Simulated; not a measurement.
# Te2Pd3: further runs on a relaxed guess

Aim: for this structure of Te2Pd3, compute bands, density of states and charges, tighten the relaxation and test it by its phonons.

Method: DFT PBE, scalar-relativistic, plane waves, PAW.

2 further runs of the same task are left out: 1 that didn't finish, 1 set aside as unsound or not needed. Runs told in other sessions of the task aren't counted.

## 1. The starting structure

The structure is tetragonal, space group P4mm (No. 99). The conventional cell has a = 4.103 Å, b = 4.103 Å, c = 6.412 Å, α = 90.00°, β = 90.00°, γ = 90.00°. Te (site symmetry 4mm) has 5 Pd at 2.64 to 2.66 Å in its first shell of neighbours. Around Te (site symmetry 4mm) lie 8 Pd at 2.84 to 2.90 Å. Pd (site symmetry 2mm) has 4 Te at 2.66 to 2.84 Å and 6 Pd at 2.90 to 2.91 Å in its first shell of neighbours. Around Pd (site symmetry 4mm) lie 5 Te at 2.64 to 2.90 Å and 4 Pd at 2.91 Å.

As a file:

```xyz
5
Lattice="4.1034 0.0000 0.0000 0.0000 4.1034 0.0000 0.0000 0.0000 6.4124" Properties=species:S:1:pos:R:3 pbc="T T T"
Te    0.0000    0.0000    4.5907
Te    2.0517    2.0517    1.8488
Pd    2.0517    0.0000    6.2911
Pd    0.0000    2.0517    6.2911
Pd    0.0000    0.0000    1.9470
```

It is the end of an earlier relaxation with the same method, from a database cell with other species swapped in; it needn't be the stable form of this composition. At a tolerance of 0.05 Å it has space group P4mm (No. 99); it has 21.59 Å³/atom, an uncorrected energy of -0.29 eV/atom over the elements.

## 2. Static run: bands, density of states and charges

The input, input.yaml:

```yaml
crystal:
  lattice:
    - [4.1033957555, 0.0, 0.0]
    - [0.0, 4.1033957555, 0.0]
    - [0.0, 0.0, 6.4124080625]
  atoms:
    - { symbol: Te, position: [0.0, 0.0, 0.71590261] }
    - { symbol: Te, position: [0.5, 0.5, 0.2883144035] }
    - { symbol: Pd, position: [0.5, 0.0, 0.9810748551] }
    - { symbol: Pd, position: [0.0, 0.5, 0.9810748551] }
    - { symbol: Pd, position: [0.0, 0.0, 0.3036331962] }
basis:
  ecutwfc: 420
kpoints:
  mp_grid: { grid: [10, 10, 6] }
  band_path:
    path:
      - [[0.0, 0.0, 0.0], [0.0, 0.5, 0.0], [0.5, 0.5, 0.0], [0.0, 0.0, 0.0], [0.0, 0.0, 0.5], [0.0, 0.5, 0.5], [0.5, 0.5, 0.5], [0.0, 0.0, 0.5]]
      - [[0.0, 0.5, 0.0], [0.0, 0.5, 0.5]]
      - [[0.5, 0.5, 0.0], [0.5, 0.5, 0.5]]
    npoints: 14
hamiltonian:
  xc: pbe
scf:
  occupations: { method: gaussian, width: 0.1 }
  n_extra_bands: 12
output:
  forces: true
  stress: true
  eigenvalues: true
  populations: true
  dos: { projected: true, de: 0.02, nscf_kmesh: { grid: [12, 12, 8] } }
  bader: true
  write_density: true
  write_potential: true
  elf: true
  volumetric_format: npy
```

The run is started by

```bash
$ dft run input.yaml --threads 1 --pin off --max-ram 2560MiB --backend cpu --events-out ev --progress --plain --runs-dir out
```

Standard output:

```text
Warning: RAYON_NUM_THREADS=1 ignored (pool sized by the plan → 1); use --threads N
scf.n_extra_bands = 12 over 43 filled bands (N_el = 86.0): the run solves 55 bands
Engine: dft, aarch64-unknown-linux-gnu
Pseudopotentials: kind: paw
Pseudopotential: Te, paw, valence charge 16, recommended cutoff 420 eV (normal), Te.paw
Pseudopotential: Pd, paw, valence charge 18, recommended cutoff 420 eV (normal), Pd.paw
Functional definition: PBE
  parameter kappa = 0.804
  parameter beta = 0.06672455060314922
  exchange = pbe_x(kappa = kappa, mu = beta*pi^2/3)
  correlation = pbe_c(beta = beta)
Crystal: 5 atoms, lattice volume = 107.971 Å³
Basis set: ecut = 420 eV, 2133 PW (Γ), exchange–correlation on 60×60×90 points (8 copies of the dense FFT grid, shifted against one another)
Bands: 55, of which v1, the nominal top of the filled ones, is band 43 counted from 1 (42 counted from 0)
Symmetry: 8 space group operations
Space group: P4mm (ITA 99), of the structure as read, at distance tolerance 4.8e-5 Å
k-points: 84 of 600 (time reversal used)
Non-local potential: Te, projectors of the file, l = 0: 2, l = 1: 2, l = 2: 2, l = 3: 2
Non-local potential: Pd, projectors of the file, l = 0: 2, l = 1: 2, l = 2: 2, l = 3: 1
PAW form: soft (Blöchl's): semilocal exchange-correlation on the pseudo side does not see the compensation charge
PAW one-centre angular grid: Te, 590 points (default); XC on 64 Gauss nodes
PAW one-centre angular grid: Pd, 590 points (default); XC on 64 Gauss nodes
Initial density: superposition of atomic densities (neutral atoms: chi_scale 0, normalization atom), corrected by the library's trained network
Initial wavefunctions: pseudopotential atomic-orbital guess
Functional: x = pbe(κ = 0.804, μ = 0.2195149727645171), c = pbe(β = 0.06672455060314922)
SCF iter   1: F=—  HF=-34879.926685 eV  |F-HF|=—  |Δ(HF+E_count)|=         —  Δρ=2.90e-3  dr2=9.59e-3  ethr=1.77e-3  ⟨swp⟩=6.0  Hψ=18278  notcnv=0  defer=211
preconditioner: auto → LDOS  [metal: Δε(μ)=0.018 eV  Ē_g=9.553 eV  σ=0.100 eV  W_gap=0.10  n_scr=36 (ndim 8)  ℏωp=23.2 eV  f_vac=0.059  D(μ)=4.20/eV (n_scr^D=36)  β→1.0]
SCF iter   2: F=—  HF=-34879.928544 eV  |F-HF|=—  |Δ(HF+E_count)|=   1.86e-3  Δρ=8.93e-4  dr2=5.67e-4  ethr=1.11e-5  ⟨swp⟩=2.0  Hψ=7139  notcnv=0  defer=227
SCF iter   3: F=—  HF=-34879.928498 eV  |F-HF|=—  |Δ(HF+E_count)|=   4.63e-5  Δρ=4.81e-4  dr2=2.21e-4  ethr=6.60e-7  ⟨swp⟩=2.1  Hψ=7626  notcnv=0  defer=227
SCF iter   4: F=—  HF=-34879.928430 eV  |F-HF|=—  |Δ(HF+E_count)|=   6.78e-5  Δρ=8.96e-5  dr2=1.27e-5  ethr=2.57e-7  ⟨swp⟩=2.0  Hψ=7119  notcnv=0  defer=227
SCF iter   5: F=—  HF=-34879.928434 eV  |F-HF|=—  |Δ(HF+E_count)|=   3.69e-6  Δρ=2.62e-5  dr2=6.26e-7  ethr=1.48e-8  ⟨swp⟩=2.0  Hψ=6431  notcnv=0  defer=227
SCF iter   6: F=-34879.928434 eV  HF=-34879.928434 eV  |F-HF|=1.07e-8  |Δ(HF+E_count)|=   1.55e-7  Δρ=8.11e-6  dr2=6.56e-8  ethr=1.16e-10  ⟨swp⟩=15.9  Hψ=36604  notcnv=0
SCF 1 converged in 6 iterations: F = -34879.928434 eV  dr2 = 6.56e-8
NSCF: frozen V_eff on 129 k-points
NSCF: frozen V_eff on 140 k-points
SCF converged after 6 iterations
Free energy (F): -34879.928434 eV
Harris-Foulkes:  -34879.928434 eV  (|F-HF|=1.07e-8)
Internal energy: -34879.907809 eV  (E = F + TS)
E sigma→0 (E₀):  -34879.918122 eV
Entropy (-TS):   -0.020625 eV (-4.125 meV/atom)
Fermi energy:    13.933253 eV
--- Per-component energies (eV) ---
  E_band       = -1118.979878
  E_kinetic    = 1905.127812
  E_local      = -10215.365845  (includes V_loc(G=0)·N_el)
  E_nonlocal   = 33.841980
  E_hartree    = 4876.950802
  E_xc         = -754.358335
  E_vxc        = -842.969049  (∫ρ·V_xc dr)
  E_paw        = -20579.088042  (= ΣΔE_a)
  E_vpaw       = -1753.521684  (= ΣTr[D̂ρ^β])
  E_aug_tail   = 0.000238  (compensation charges beyond the density's cutoff)
  E_ewald      = -10147.016419
  E_smearing   = -0.020625  (= −TS)
  E_closure    = -0.000000  (closes the sum)
  Σ components = -34879.928434   (vs F -34879.928434, Δ=0.00e0)
--- Forces (eV/Å), atoms counted from 1 ---
  atom   1  Te     0.00000000     0.00000000     0.00138396
  atom   2  Te    -0.00000000     0.00000000    -0.00343640
  atom   3  Pd    -0.00000000     0.00000000     0.00255051
  atom   4  Pd     0.00000000     0.00000000     0.00255051
  atom   5  Pd     0.00000000     0.00000000    -0.00323245
  max |Σ_I F_I| component: 1.84e-4 eV/Å
--- Stress (GPa, compression-positive) ---
       -0.035371       0.000000      -0.000000
        0.000000      -0.035371       0.000000
       -0.000000       0.000000      -0.040934
  P = ⅓ Tr σ = -0.0372 GPa (-0.372 kbar)
--- Band table (eV; the first three rows and the last of 84) ---
  k-point 0: bands = ["-70.4375", "-70.4196", "-70.2464", "-36.2598", "-36.2515", "-36.2515", "-36.2292", "-36.0621", "-36.0621", "-36.0390", "-35.9830", "-35.9830", "-23.5839", "-23.5806", "-23.5506", "-23.5506", "-23.5407", "-23.5048", "-23.5048", "-23.5046", "-23.5034", "-23.4957", "1.1821", "2.2520", "7.9063", "9.1822", "9.1822", "9.2656", "9.6904", "10.3168", "10.5276", "10.8180", "10.8180", "11.3883", "11.4094", "11.7047", "11.7047", "12.2205", "12.5239", "12.5301", "12.5301", "13.3494", "13.8369", "15.0590", "15.0590", "15.2403", "18.4090", "18.9663", "19.9935", "19.9935", "20.4330", "22.6007", "22.6843", "23.8684", "24.0362"]
  k-point 1: bands = ["-70.4375", "-70.4196", "-70.2464", "-36.2598", "-36.2515", "-36.2515", "-36.2292", "-36.0621", "-36.0621", "-36.0390", "-35.9830", "-35.9830", "-23.5839", "-23.5806", "-23.5506", "-23.5506", "-23.5407", "-23.5047", "-23.5047", "-23.5045", "-23.5034", "-23.4957", "1.2434", "2.1751", "7.8626", "9.1603", "9.1912", "9.1912", "9.6909", "10.3315", "10.7859", "10.8342", "10.8342", "11.3873", "11.4147", "11.5663", "11.5663", "12.1991", "12.5213", "12.6840", "12.6840", "13.3494", "13.6323", "15.0064", "15.0064", "15.6382", "18.3415", "18.9420", "20.0811", "20.0811", "20.3164", "21.4413", "22.9923", "23.9055", "23.9055"]
  k-point 2: bands = ["-70.4375", "-70.4196", "-70.2464", "-36.2597", "-36.2515", "-36.2515", "-36.2292", "-36.0621", "-36.0621", "-36.0391", "-35.9830", "-35.9830", "-23.5839", "-23.5806", "-23.5506", "-23.5506", "-23.5407", "-23.5047", "-23.5047", "-23.5044", "-23.5034", "-23.4957", "1.4119", "1.9752", "7.7915", "9.0007", "9.2095", "9.2095", "9.6920", "10.3621", "10.8907", "10.8907", "11.0810", "11.3272", "11.3272", "11.3852", "11.6766", "12.1545", "12.5169", "12.9452", "12.9452", "13.2513", "13.3494", "14.8830", "14.8830", "16.4211", "18.2667", "18.8921", "19.9470", "20.1523", "20.3135", "20.3135", "23.3011", "23.3011", "23.5888"]
  k-point 83: bands = ["-70.4284", "-70.4284", "-70.2465", "-36.3077", "-36.2450", "-36.2450", "-36.1622", "-36.1494", "-36.0379", "-36.0150", "-35.9831", "-35.9831", "-23.5815", "-23.5796", "-23.5512", "-23.5512", "-23.5391", "-23.5057", "-23.5057", "-23.5025", "-23.4999", "-23.4966", "2.3901", "2.4214", "8.5234", "8.5234", "9.2714", "9.5138", "9.5138", "10.0418", "10.3252", "10.4409", "10.4409", "11.2717", "11.5751", "11.5751", "11.7416", "11.7416", "11.8093", "12.0662", "12.2313", "12.2701", "12.3422", "13.8093", "13.8093", "18.4289", "18.9509", "19.0399", "19.6621", "19.6621", "20.1657", "20.6405", "20.6405", "25.7601", "25.7601"]
--- Löwdin populations: 5 sites ---
  site symbol       q [e]
     0     Te     16.4805
     1     Te     16.5430
     2     Pd     17.3756
     3     Pd     17.3756
     4     Pd     17.3900
  spilling = 0.009714 (of n_electrons = 86.000000)
--- Bader charges: 5 sites ---
  site symbol  charge [e]  shift [e]
     0     Te      0.2345     0.0023
     1     Te      0.1972     0.0000
     2     Pd     -0.1300     0.0008
     3     Pd     -0.1300     0.0008
     4     Pd     -0.1717     0.0007
  estimated error of the sums over rays = 5.0e-4 e
```

Run time: 4 min. Hardware: 1 thread of Arm Neoverse V1, shared host; peak memory 0.76 GiB.

Per atom:

```
atom  Löwdin electrons  Bader charge (e)  Bader volume (Å³)
 Te1             16.48             +0.23               27.8
 Te2             16.54             +0.20               25.8
 Pd3             17.38             -0.13               17.9
 Pd4             17.38             -0.13               17.9
 Pd5             17.39             -0.17               18.6
```

The Löwdin counts miss 0.84 of the 86 electrons, which the atomic orbitals do not span, so they are no charges.

bands.tsv at the labelled points (eV, zero at the Fermi level; the bands nearest the Fermi level):

```
point  band 40  band 41  band 42  band 43  band 44  band 45  band 46  band 47
    Γ    -1.40    -1.40    -0.58    -0.10     1.13     1.13     1.31     4.48
    X    -1.72    -1.35    -0.78    -0.07     0.54     1.73     3.85     5.00
    M    -1.79    -1.79    -1.60    -1.31    -0.28    -0.28     1.72     3.05
    Γ    -1.40    -1.40    -0.58    -0.10     1.13     1.13     1.31     4.48
    Z    -0.96    -0.86    -0.86    -0.58     0.88     0.88     2.92     4.62
    R    -1.89    -1.73     0.37     1.25     1.41     1.80     2.39     2.48
    A    -1.87    -1.70    -1.66    -1.59    -0.12    -0.12     4.50     5.02
    Z    -0.96    -0.86    -0.86    -0.58     0.88     0.88     2.92     4.62
    X    -1.72    -1.35    -0.78    -0.07     0.54     1.73     3.85     5.00
    R    -1.89    -1.73     0.37     1.25     1.41     1.80     2.39     2.48
    M    -1.79    -1.79    -1.60    -1.31    -0.28    -0.28     1.72     3.05
    A    -1.87    -1.70    -1.66    -1.59    -0.12    -0.12     4.50     5.02
```

Counts of states by energy window (eV from the Fermi level), total and by projection:

```
from  to  total  Te 5p  Pd 4d
  -6  -5   3.68   2.09   1.43
  -5  -4   6.61   2.43   4.03
  -4  -3   7.20   1.12   5.86
  -3  -2   9.19   0.75   8.24
  -2  -1   7.16   0.78   6.08
  -1   0   3.66   1.39   2.05
   0   1   2.86   1.53   1.14
   1   2   1.14   0.70   0.36
   2   3   0.66   0.05   0.03
   3   4   1.98   0.15   0.07
   4   5   1.92   0.10   0.05
   5   6   3.34   0.14   0.05
```

A further 48 or so states lie below the table's range.

Density in a lattice plane of the grid's cell (edges 4.10 and 6.41 Å, at 0.000 of the third edge), which holds Te and Pd.

Ten even steps from ' ' (0.03 e/Å³) to '@' (16.67 e/Å³):
```
          ..==**##**==..        
            ..--==--..          
                                
--::..                      ..::
%%**::                      ::**
@@##--                      --##
++--..                      ..--
..                              
                                
                                
                                
--::..                      ..::
##**--..                  ..--**
%%##==..                  ..==##
**++--                      --++
::::..                      ..::
                                
              ......            
            ::==++==::          
          ..==##%%##==..        
```
Columns run along the first of these edges and rows up along the second, over one cell in 16 and 20 even steps from the bottom left corner. Atoms in the plane (fractional): Te at (0.00, 0.72), Pd at (0.50, 0.98), Pd at (0.00, 0.30).

ELF in the same plane.

Ten even steps from '0' (0.02) to '9' (0.57):
```
4433479757974334
6665458999854566
7778644676446877
2368874343478863
0037996434699730
1027997323799720
1258996212699852
6789984101489987
9999852000258999
5555421000124555
5443321000123344
9875321101123578
6898432111234898
3698532111235896
7897422222224798
8874322222223478
4433222333222334
2222335787533222
2222368989863222
2222489646984222
```
Columns run along the first of these edges and rows up along the second, over one cell in 16 and 20 even steps from the bottom left corner. Atoms in the plane (fractional): Te at (0.00, 0.72), Pd at (0.50, 0.98), Pd at (0.00, 0.30).

Both are smooth fields of the valence electrons: close to the nuclei they are not physical.

Outside the cores ELF peaks at 0.74 beside Te, off the lines to its neighbours, 1.3 Å from Te.

(Part 1 of 3 ends here.)
